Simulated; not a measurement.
# Ca3SbAs: scans of the energy surface, part 2 of 3

The task, for Ca3SbAs: relax the cell, break the symmetry and see whether a relaxation comes back and disturb the structure and relax it again.

DFT PBEsol, scalar-relativistic, plane waves, PAW.

## Step 4: Variant: chi_scale 0.1, mixing.algorithm msr1, mixing.beta 0.05, ecutwfc left out

input.yaml

```yaml
crystal:
  lattice:
    - [5.4156566976, 0.0, 0.0]
    - [0.0, 5.4156566976, 0.0]
    - [0.0, 0.0, 5.4156566976]
  atoms:
    - { symbol: Ca, position: [0.0, 0.5, 0.5] }
    - { symbol: Ca, position: [0.5, 0.0, 0.5] }
    - { symbol: Ca, position: [0.5, 0.5, 0.0] }
    - { symbol: Sb, position: [0.0, 0.0, 0.0] }
    - { symbol: As, position: [0.5, 0.5, 0.5] }
kpoints:
  mp_grid: { grid: [8, 8, 8] }
hamiltonian:
  xc: pbesol
scf:
  occupations: { method: gaussian, width: 0.02 }
  initial_density: { chi_scale: 0.1 }
  mixing: { algorithm: msr1, beta: 0.05 }
output:
  forces: true
  eigenvalues: true
  stress: true
```

The run is started by

```console
$ dft run input.yaml --threads 1 --pin off --max-ram 2560MiB --backend cpu --events-out ev --progress --plain --runs-dir out
```

The program printed, shortened:

```text
Warning: RAYON_NUM_THREADS=1 ignored (pool sized by the plan → 1); use --threads N
[...]
Pseudopotentials: kind: paw
Pseudopotential: Ca, paw, valence charge 10, recommended cutoff 420 eV (normal), Ca.paw
Pseudopotential: Sb, paw, valence charge 15, recommended cutoff 420 eV (normal), Sb.paw
Pseudopotential: As, paw, valence charge 15, recommended cutoff 420 eV (normal), As.paw
Functional definition: PBEsol
[...]
Crystal: 5 atoms, lattice volume = 158.838 Å³
[...]
  atom   2  Ca    -0.00000000    -0.00000000     0.00000000
  atom   3  Ca     0.00000000    -0.00000000     0.00000000
  atom   4  Sb     0.00000000    -0.00000000    -0.00000000
  atom   5  As     0.00000000    -0.00000000     0.00000000
[...]
--- Stress (GPa, compression-positive) ---
        0.011112       0.000000       0.000000
       -0.000000       0.011112       0.000000
        0.000000       0.000000       0.011112
  P = ⅓ Tr σ = 0.0111 GPa (0.111 kbar)
--- Band table (eV; the first three rows and the last of 35) ---
[...]
```

Wall time 17 s (1 thread of Arm Neoverse V1, shared host); peak memory 0.46 GiB.

| run | ending | energy change | pressure (GPa) | gap (eV) | force (eV/Å) | cycles | time |
| --- | --- | --- | --- | --- | --- | --- | --- |
| step 3 | converged | 0 | 0.0 | 0.43 | 0.00 | - | 60 s |
| variant | converged | 0.0 meV/atom | 0.0 | 0.43 | 0.00 | 10 | 17 s |

With the changed start and mixing the energy agrees within 0.5 meV/atom.

## Step 5: The undisturbed cell

input.yaml

```yaml
crystal:
  lattice:
    - [5.4156566976, 0.0, 0.0]
    - [0.0, 5.4156566976, 0.0]
    - [0.0, 0.0, 5.4156566976]
  atoms:
    - { symbol: Ca, position: [0.0, 0.5, 0.5] }
    - { symbol: Ca, position: [0.5, 0.0, 0.5] }
    - { symbol: Ca, position: [0.5, 0.5, 0.0] }
    - { symbol: Sb, position: [0.0, 0.0, 0.0] }
    - { symbol: As, position: [0.5, 0.5, 0.5] }
basis:
  ecutwfc: 420
kpoints:
  mp_grid: { grid: [6, 6, 6] }
hamiltonian:
  xc: pbesol
scf:
  occupations: { method: gaussian, width: 0.05 }
output:
  forces: true
  stress: true
  eigenvalues: true
```

The run is started by

```console
$ dft run input.yaml --threads 1 --pin off --max-ram 2560MiB --backend cpu --events-out ev --progress --plain --runs-dir out
```

The program printed:

```text
Warning: RAYON_NUM_THREADS=1 ignored (pool sized by the plan → 1); use --threads N
[... 8 set-up lines as earlier in the session ...]
Crystal: 5 atoms, lattice volume = 158.838 Å³
Basis set: ecut = 420 eV, 3071 PW (Γ), exchange–correlation on 80×80×80 points (8 copies of the dense FFT grid, shifted against one another)
Bands: 36, of which v1, the nominal top of the filled ones, is band 30 counted from 1 (29 counted from 0)
[... 1 set-up line as earlier in the session ...]
Space group: Pm-3m (ITA 221), of the structure as read, at distance tolerance 5.4e-5 Å
k-points: 20 of 216
[... 13 set-up lines as earlier in the session ...]
SCF iter   1: F=—  HF=-16606.924033 eV  |F-HF|=—  |Δ(HF+E_count)|=         —  Δρ=2.61e-3  dr2=1.36e-2  ethr=1.77e-3  ⟨swp⟩=11.3  Hψ=3793  notcnv=0
preconditioner: auto → Resta (q_TF=auto, 2.320 Å⁻¹)  ε∞=5.3  [insulator: Δε(μ)=0.415 eV  Ē_g=5.685 eV  σ=0.050 eV  W_gap=1.00  n_scr=26 (ndim 8)  ℏωp=11.8 eV  f_vac=0.000  D(μ)=0.00/eV (n_scr^D=0)  ε∞_Penn≈5.3]
SCF iter   2: F=—  HF=-16606.922038 eV  |F-HF|=—  |Δ(HF+E_count)|=   2.00e-3  Δρ=1.36e-3  dr2=4.08e-3  ethr=2.27e-5  ⟨swp⟩=3.0  Hψ=1499  notcnv=0  defer=22
SCF iter   3: F=—  HF=-16606.921524 eV  |F-HF|=—  |Δ(HF+E_count)|=   5.14e-4  Δρ=3.51e-4  dr2=2.46e-4  ethr=6.81e-6  ⟨swp⟩=3.0  Hψ=1235  notcnv=0  defer=22
SCF iter   4: F=—  HF=-16606.921511 eV  |F-HF|=—  |Δ(HF+E_count)|=   1.35e-5  Δρ=1.48e-4  dr2=3.18e-5  ethr=4.09e-7  ⟨swp⟩=2.0  Hψ=1217  notcnv=0  defer=22
SCF iter   5: F=—  HF=-16606.921563 eV  |F-HF|=—  |Δ(HF+E_count)|=   5.27e-5  Δρ=3.94e-5  dr2=3.16e-6  ethr=5.29e-8  ⟨swp⟩=2.0  Hψ=1224  notcnv=0  defer=22
SCF iter   6: F=—  HF=-16606.921564 eV  |F-HF|=—  |Δ(HF+E_count)|=   8.95e-7  Δρ=1.11e-5  dr2=1.86e-7  ethr=5.27e-9  ⟨swp⟩=2.0  Hψ=1229  notcnv=0  defer=22
SCF iter   7: F=-16606.921564 eV  HF=-16606.921564 eV  |F-HF|=7.03e-9  |Δ(HF+E_count)|=   1.50e-8  Δρ=3.15e-6  dr2=2.91e-8  ethr=1.67e-10  ⟨swp⟩=9.6  Hψ=2907  notcnv=0
SCF 1 converged in 7 iterations: F = -16606.921564 eV  dr2 = 2.91e-8
SCF converged after 7 iterations
Free energy (F): -16606.921564 eV
Harris-Foulkes:  -16606.921564 eV  (|F-HF|=7.03e-9)
Internal energy: -16606.921564 eV  (E = F + TS)
E sigma→0 (E₀):  -16606.921564 eV
Fermi energy:    7.077755 eV
--- Per-component energies (eV) ---
  E_band       = -918.077196
  E_kinetic    = 1146.194345
  E_local      = -6455.134621  (includes V_loc(G=0)·N_el)
  E_nonlocal   = -110.364436
  E_hartree    = 2823.727252
  E_xc         = -624.067733
  E_vxc        = -687.398634  (∫ρ·V_xc dr)
  E_paw        = -8803.717668  (= ΣΔE_a)
  E_vpaw       = -458.823738  (= ΣTr[D̂ρ^β])
  E_aug_tail   = -0.000011  (compensation charges beyond the density's cutoff)
  E_ewald      = -4585.213360
  E_core_change = 1.654669  (= ΣΔE_core)
  E_smearing   = -0.000000  (= −TS)
  E_closure    = -0.000000  (closes the sum)
  Σ components = -16606.921564   (vs F -16606.921564, Δ=0.00e0)
--- Forces (eV/Å), atoms counted from 1 ---
  atom   1  Ca     0.00000000     0.00000000     0.00000000
  atom   2  Ca     0.00000000    -0.00000000     0.00000000
  atom   3  Ca     0.00000000    -0.00000000    -0.00000000
  atom   4  Sb    -0.00000000     0.00000000    -0.00000000
  atom   5  As     0.00000000    -0.00000000    -0.00000000
  max |Σ_I F_I| component: 1.93e-28 eV/Å
--- Stress (GPa, compression-positive) ---
        0.010391       0.000000       0.000000
       -0.000000       0.010391      -0.000000
        0.000000       0.000000       0.010391
  P = ⅓ Tr σ = 0.0104 GPa (0.104 kbar)
--- Band table (eV; the first three rows and the last of 20) ---
  k-point 0: bands = ["-34.2394", "-34.2187", "-34.2187", "-27.5992", "-27.5992", "-27.5818", "-27.5818", "-27.5818", "-21.0423", "-21.0423", "-21.0423", "-21.0409", "-21.0409", "-15.4216", "-15.4216", "-15.4216", "-15.3472", "-15.3472", "-15.3472", "-15.2778", "-15.2778", "-15.2778", "-3.8092", "-1.3370", "4.9690", "4.9690", "4.9690", "6.8579", "6.8579", "6.8579", "7.2915", "7.4278", "7.4278", "7.8300", "7.8300", "7.8300"]
  k-point 1: bands = ["-34.2381", "-34.2197", "-34.2187", "-27.5999", "-27.5992", "-27.5818", "-27.5818", "-27.5818", "-21.0423", "-21.0423", "-21.0423", "-21.0410", "-21.0409", "-15.4162", "-15.4162", "-15.4140", "-15.3486", "-15.3486", "-15.3475", "-15.2887", "-15.2815", "-15.2815", "-3.7349", "-1.3169", "4.6268", "4.9889", "4.9889", "5.8487", "6.4834", "6.4834", "7.5803", "7.6427", "7.8925", "8.3369", "8.3369", "8.3922"]
  k-point 2: bands = ["-34.2349", "-34.2225", "-34.2186", "-27.6013", "-27.5992", "-27.5818", "-27.5818", "-27.5818", "-21.0424", "-21.0424", "-21.0423", "-21.0410", "-21.0408", "-15.4035", "-15.4035", "-15.3928", "-15.3532", "-15.3532", "-15.3483", "-15.3166", "-15.2894", "-15.2894", "-3.5764", "-1.2811", "4.1519", "4.8741", "5.0451", "5.0451", "6.0332", "6.0332", "7.9783", "8.0397", "8.1149", "9.0941", "9.0941", "9.3252"]
  k-point 19: bands = ["-34.2247", "-34.2247", "-34.2247", "-27.6033", "-27.6033", "-27.5819", "-27.5819", "-27.5819", "-21.0423", "-21.0423", "-21.0423", "-21.0407", "-21.0407", "-15.5272", "-15.4109", "-15.4109", "-15.4109", "-15.3064", "-15.3064", "-15.3064", "-15.2444", "-15.2444", "-2.8707", "-1.1134", "3.5727", "3.5727", "3.5727", "5.1547", "5.1547", "5.1547", "8.7492", "8.7492", "8.7492", "9.4679", "9.6080", "9.6080"]
```

Wall time 7.9 s (1 thread of Arm Neoverse V1, shared host); peak memory 0.43 GiB.

Reference values: F = -16606.9216 eV; pressure 0.01 GPa; largest force 0.000 eV/Å; gap on the mesh 0.43 eV.

## Step 6: Variant: ecutwfc 51.4 Ry

input.yaml: that of step 5 with these lines changed.

```diff
@@ -12,3 +12,3 @@
 basis:
-  ecutwfc: 420
+  ecutwfc: "51.4 Ry"
 kpoints:
@@ -21,3 +21,3 @@
   forces: true
+  eigenvalues: true
   stress: true
-  eigenvalues: true
```

The run is started by

```console
$ dft run input.yaml --threads 1 --pin off --max-ram 2560MiB --backend cpu --events-out ev --progress --plain --runs-dir out
```

The program printed, shortened:

```text
Warning: RAYON_NUM_THREADS=1 ignored (pool sized by the plan → 1); use --threads N
[...]
[... 5 set-up lines as earlier in the session ...]
[...]
Crystal: 5 atoms, lattice volume = 158.838 Å³
[...]
  atom   2  Ca     0.00000000    -0.00000000    -0.00000000
  atom   3  Ca     0.00000000    -0.00000000     0.00000000
  atom   4  Sb    -0.00000000     0.00000000     0.00000000
  atom   5  As     0.00000000    -0.00000000     0.00000000
[...]
--- Stress (GPa, compression-positive) ---
        0.010033       0.000000       0.000000
        0.000000       0.010033       0.000000
        0.000000      -0.000000       0.010033
  P = ⅓ Tr σ = 0.0100 GPa (0.100 kbar)
--- Band table (eV; the first three rows and the last of 20) ---
[...]
```

Wall time 16 s (1 thread of Arm Neoverse V1, shared host); peak memory 0.58 GiB.

| run | ending | energy change | pressure (GPa) | gap (eV) | force (eV/Å) | cycles | time |
| --- | --- | --- | --- | --- | --- | --- | --- |
| step 5 | converged | 0 | 0.0 | 0.43 | 0.00 | 7 | 7.9 s |
| variant | converged | -0.5 meV/atom | 0.0 | 0.43 | 0.00 | 7 | 16 s |

Changing the cutoff leaves the energy as it was (-0.5 meV/atom). Cost: 16 s against 7.9 s.

## Step 7: Breaking the symmetry

All atoms moved at random, sigma 0.05 Å a component. Displacements in the unstrained cell, with the mean shift removed:

| atom | ux (Å) | uy (Å) | uz (Å) |
| --- | --- | --- | --- |
| Ca1 | 0.017 | -0.006 | -0.006 |
| Ca2 | 0.034 | 0.008 | -0.126 |
| Ca3 | -0.093 | -0.059 | 0.018 |
| Sb4 | -0.012 | 0.082 | 0.042 |
| As5 | 0.053 | -0.024 | 0.072 |

## Step 8: The disturbed cell, one point

input.yaml

```yaml
crystal:
  lattice:
    - [5.4156566976, 0.0, 0.0]
    - [0.0, 5.4156566976, 0.0]
    - [0.0, 0.0, 5.4156566976]
  atoms:
    - { symbol: Ca, position: [0.0031874409, 0.4988690068, 0.4988482543] }
    - { symbol: Ca, position: [0.5063667536, 0.001395168, 0.4767079029] }
    - { symbol: Ca, position: [0.4829161653, 0.4890773919, 0.0033099564] }
    - { symbol: Sb, position: [-0.0022506637, 0.0151518749, 0.0078418007] }
    - { symbol: As, position: [0.5097803039, 0.4955065583, 0.5132920858] }
basis:
  ecutwfc: 420
kpoints:
  mp_grid: { grid: [6, 6, 6] }
hamiltonian:
  xc: pbesol
scf:
  occupations: { method: gaussian, width: 0.05 }
output:
  forces: true
  stress: true
  eigenvalues: true
  write_density: true
  write_potential: true
  elf: true
  volumetric_format: npy
```

The run is started by

```console
$ dft run input.yaml --threads 1 --pin off --max-ram 2560MiB --backend cpu --events-out ev --progress --plain --runs-dir out
```

The program printed:

```text
Warning: RAYON_NUM_THREADS=1 ignored (pool sized by the plan → 1); use --threads N
[... 8 set-up lines as earlier in the session ...]
Crystal: 5 atoms, lattice volume = 158.838 Å³
Basis set: ecut = 420 eV, 3071 PW (Γ), exchange–correlation on 80×80×80 points (8 copies of the dense FFT grid, shifted against one another)
Bands: 36, of which v1, the nominal top of the filled ones, is band 30 counted from 1 (29 counted from 0)
Symmetry: 1 space group operations
Space group: P1 (ITA 1), of the structure as read, at distance tolerance 5.4e-5 Å
k-points: 112 of 216 (time reversal used)
[... 13 set-up lines as earlier in the session ...]
SCF iter   1: F=—  HF=-16606.902100 eV  |F-HF|=—  |Δ(HF+E_count)|=         —  Δρ=2.63e-3  dr2=1.36e-2  ethr=1.77e-3  ⟨swp⟩=11.3  Hψ=21481  notcnv=0
preconditioner: auto → Resta (q_TF=auto, 2.320 Å⁻¹)  ε∞=5.3  [insulator: Δε(μ)=0.478 eV  Ē_g=5.682 eV  σ=0.050 eV  W_gap=1.00  n_scr=26 (ndim 8)  ℏωp=11.8 eV  f_vac=0.000  D(μ)=0.00/eV (n_scr^D=0)  ε∞_Penn≈5.3]
SCF iter   2: F=—  HF=-16606.900112 eV  |F-HF|=—  |Δ(HF+E_count)|=   1.99e-3  Δρ=1.34e-3  dr2=3.89e-3  ethr=2.27e-5  ⟨swp⟩=3.1  Hψ=8453  notcnv=0  defer=147
SCF iter   3: F=—  HF=-16606.899625 eV  |F-HF|=—  |Δ(HF+E_count)|=   4.87e-4  Δρ=3.58e-4  dr2=2.60e-4  ethr=6.48e-6  ⟨swp⟩=3.0  Hψ=7029  notcnv=0  defer=147
SCF iter   4: F=—  HF=-16606.899624 eV  |F-HF|=—  |Δ(HF+E_count)|=   1.36e-6  Δρ=1.43e-4  dr2=3.06e-5  ethr=4.33e-7  ⟨swp⟩=2.0  Hψ=6849  notcnv=0  defer=147
SCF iter   5: F=—  HF=-16606.899652 eV  |F-HF|=—  |Δ(HF+E_count)|=   2.78e-5  Δρ=3.81e-5  dr2=2.61e-6  ethr=5.09e-8  ⟨swp⟩=2.0  Hψ=6883  notcnv=0  defer=147
SCF iter   6: F=—  HF=-16606.899653 eV  |F-HF|=—  |Δ(HF+E_count)|=   1.03e-6  Δρ=1.03e-5  dr2=1.53e-7  ethr=4.36e-9  ⟨swp⟩=2.0  Hψ=6885  notcnv=0  defer=147
SCF iter   7: F=-16606.899653 eV  HF=-16606.899653 eV  |F-HF|=6.39e-9  |Δ(HF+E_count)|=   2.18e-8  Δρ=2.54e-6  dr2=2.03e-8  ethr=1.67e-10  ⟨swp⟩=14.0  Hψ=26705  notcnv=0
SCF 1 converged in 7 iterations: F = -16606.899653 eV  dr2 = 2.03e-8
SCF converged after 7 iterations
Free energy (F): -16606.899653 eV
Harris-Foulkes:  -16606.899653 eV  (|F-HF|=6.39e-9)
Internal energy: -16606.899653 eV  (E = F + TS)
E sigma→0 (E₀):  -16606.899653 eV
Fermi energy:    7.060061 eV
--- Per-component energies (eV) ---
  E_band       = -918.013620
  E_kinetic    = 1146.301895
  E_local      = -6457.993700  (includes V_loc(G=0)·N_el)
  E_nonlocal   = -110.328844
  E_hartree    = 2825.152345
  E_xc         = -624.103408
  E_vxc        = -687.447007  (∫ρ·V_xc dr)
  E_paw        = -8803.732222  (= ΣΔE_a)
  E_vpaw       = -458.847823  (= ΣTr[D̂ρ^β])
  E_aug_tail   = -0.000012  (compensation charges beyond the density's cutoff)
  E_ewald      = -4583.850376
  E_core_change = 1.654669  (= ΣΔE_core)
  E_smearing   = -0.000000  (= −TS)
  E_closure    = 0.000000  (closes the sum)
  Σ components = -16606.899653   (vs F -16606.899653, Δ=0.00e0)
--- Forces (eV/Å), atoms counted from 1 ---
  atom   1  Ca     0.19804094    -0.03081033    -0.02248726
  atom   2  Ca     0.00569749    -0.30791122    -0.00027137
  atom   3  Ca     0.02271893    -0.02141931     0.29889775
  atom   4  Sb     0.09241563    -0.00526474     0.13578535
  atom   5  As    -0.31886785     0.36542817    -0.41190178
  max |Σ_I F_I| component: 2.27e-5 eV/Å
--- Stress (GPa, compression-positive) ---
        0.087490       0.017622      -0.095211
        0.017622      -0.060320       0.045906
       -0.095211       0.045906       0.188626
  P = ⅓ Tr σ = 0.0719 GPa (0.719 kbar)
--- Band table (eV; the first three rows and the last of 112) ---
  k-point 0: bands = ["-34.2384", "-34.2182", "-34.2155", "-27.5989", "-27.5984", "-27.5818", "-27.5816", "-27.5811", "-21.0408", "-21.0399", "-21.0392", "-21.0382", "-21.0375", "-15.4242", "-15.4221", "-15.4184", "-15.3481", "-15.3455", "-15.3438", "-15.2779", "-15.2758", "-15.2751", "-3.7941", "-1.3432", "4.9456", "4.9603", "4.9635", "6.7378", "6.7912", "6.8121", "7.3079", "7.4452", "7.4793", "7.8458", "7.8964", "7.9318"]
  k-point 1: bands = ["-34.2372", "-34.2186", "-34.2161", "-27.5995", "-27.5984", "-27.5818", "-27.5816", "-27.5811", "-21.0408", "-21.0399", "-21.0392", "-21.0382", "-21.0375", "-15.4184", "-15.4163", "-15.4122", "-15.3517", "-15.3457", "-15.3431", "-15.2887", "-15.2798", "-15.2782", "-3.7207", "-1.3237", "4.6118", "4.9783", "4.9872", "5.8359", "6.4376", "6.4598", "7.5906", "7.6440", "7.8954", "8.3437", "8.3621", "8.4482"]
  k-point 2: bands = ["-34.2342", "-34.2205", "-34.2168", "-27.6008", "-27.5984", "-27.5818", "-27.5816", "-27.5811", "-21.0408", "-21.0399", "-21.0392", "-21.0382", "-21.0374", "-15.4053", "-15.4031", "-15.3932", "-15.3585", "-15.3500", "-15.3418", "-15.3161", "-15.2875", "-15.2858", "-3.5639", "-1.2891", "4.1487", "4.8627", "5.0353", "5.0602", "6.0157", "6.0227", "7.9780", "8.0410", "8.1061", "9.0673", "9.1057", "9.3463"]
  k-point 111: bands = ["-34.2260", "-34.2223", "-34.2211", "-27.6028", "-27.6023", "-27.5819", "-27.5816", "-27.5812", "-21.0408", "-21.0399", "-21.0391", "-21.0381", "-21.0373", "-15.5271", "-15.4146", "-15.4088", "-15.4083", "-15.3064", "-15.3045", "-15.3023", "-15.2452", "-15.2426", "-2.8722", "-1.1214", "3.5865", "3.5948", "3.5967", "5.1454", "5.1517", "5.1620", "8.7296", "8.7474", "8.7774", "9.4654", "9.5860", "9.6147"]
```

Wall time 95 s (1 thread of Arm Neoverse V1, shared host); peak memory 0.67 GiB.

Density in a lattice plane of the grid's cell (edges 5.42 and 5.42 Å, at 0.489 of the third edge), which holds Ca and As.

Values in e/Å³, 12 rows by 12 columns:
```
 0.03  0.03  0.03  0.06  0.54  2.77  3.99  1.66  0.21  0.04  0.03  0.03
 0.03  0.03  0.03  0.05  0.14  0.47  0.68  0.32  0.10  0.05  0.03  0.03
 0.05  0.05  0.05  0.07  0.14  0.25  0.32  0.26  0.15  0.08  0.05  0.04
 0.64  0.36  0.12  0.13  0.29  0.59  1.00  0.69  0.33  0.15  0.12  0.33
 4.17  2.37  0.43  0.21  0.50  2.86 12.08  4.71  0.67  0.25  0.38  2.15
 6.81  4.42  0.80  0.25  0.62  6.15 30.01 10.86  0.92  0.30  0.69  4.07
 4.29  2.45  0.44  0.20  0.43  1.60  5.58  2.42  0.54  0.23  0.39  2.23
 0.69  0.38  0.12  0.12  0.23  0.42  0.59  0.47  0.26  0.13  0.11  0.35
 0.06  0.05  0.04  0.07  0.12  0.20  0.25  0.20  0.12  0.07  0.04  0.05
 0.03  0.03  0.03  0.05  0.15  0.54  0.79  0.35  0.09  0.04  0.03  0.03
 0.03  0.03  0.03  0.06  0.60  3.05  4.36  1.83  0.23  0.04  0.03  0.03
 0.03  0.03  0.03  0.08  1.10  5.15  6.75  3.31  0.40  0.04  0.03  0.03
```
Columns run along the first of these edges and rows up along the second, over one cell in 12 and 12 even steps from the bottom left corner. Atoms in the plane (fractional): Ca at (0.00, 0.50), Ca at (0.48, 0.00), As at (0.51, 0.51).

ELF in the same plane.

Ten even steps from ' ' (0.02) to '@' (0.86):
```
........      --##@@@@@@@@@@@@%%==        ......
........      ..==%%@@@@@@@@%%++..        ......
                ..--++****++--..                
            ..........::::........::....        
          ..--============++++****++==::        
--::..    ..==##%%%%%%####%%%%%%%%##++::    ..::
%%%%**::  ..==%%%%%%%%########%%%%%%++..  ::++%%
@@@@@@**::..==##%%##**++====**##%%%%++..::**@@@@
@@@@@@%%==..--##%%##==::..::--**####++..--%%@@@@
%%@@@@@@++..--##%%##==..::..--**####==..==%%@@@@
@@@@@@%%==..--##%%##++--::::==**%%##==..--%%@@@@
@@@@@@##::..--##%%%%##**++**####%%%%==..::**@@@@
%%%%**--    --##%%%%%%######%%%%%%%%==..  ::**%%
--::..    ..--**##############%%%%##==..    ..::
          ..::----------------======--..        
                  ....::::............          
  ....          ..==**####**==..                
........      ..++%%@@@@@@@@%%++..        ......
........      --%%@@@@@@@@@@@@%%==        ......
........      ==%%@@@@%%%%@@@@@@++        ......
```
Columns run along the first of these edges and rows up along the second, over one cell in 24 and 20 even steps from the bottom left corner. Atoms in the plane (fractional): Ca at (0.00, 0.50), Ca at (0.48, 0.00), As at (0.51, 0.51).

Both are smooth fields of the valence electrons: close to the nuclei they are not physical.

The highest ELF values outside the cores: 0.76 beside As, off the lines to its neighbours, 1.2 Å from As; 0.70 beside Sb, off the lines to its neighbours, 1.5 Å from Sb.

## Step 9: Breaking the symmetry

Cell sheared at random, sigma 0.1, atoms nudged by 0.01 Å. Displacements in the unstrained cell, with the mean shift removed:

| atom | ux (Å) | uy (Å) | uz (Å) |
| --- | --- | --- | --- |
| Ca1 | 0.001 | 0.011 | 0.000 |
| Ca2 | -0.011 | 0.011 | -0.004 |
| Ca3 | -0.006 | 0.013 | 0.003 |
| Sb4 | 0.007 | -0.025 | 0.008 |
| As5 | 0.009 | -0.010 | -0.007 |

Strain (xx, yy, zz, yz, xz, xy; engineering shear): (-0.0330, -0.0296, 0.0627, 0.1873, 0.1604, 0.1106).

(Part 2 of 3 ends here.)
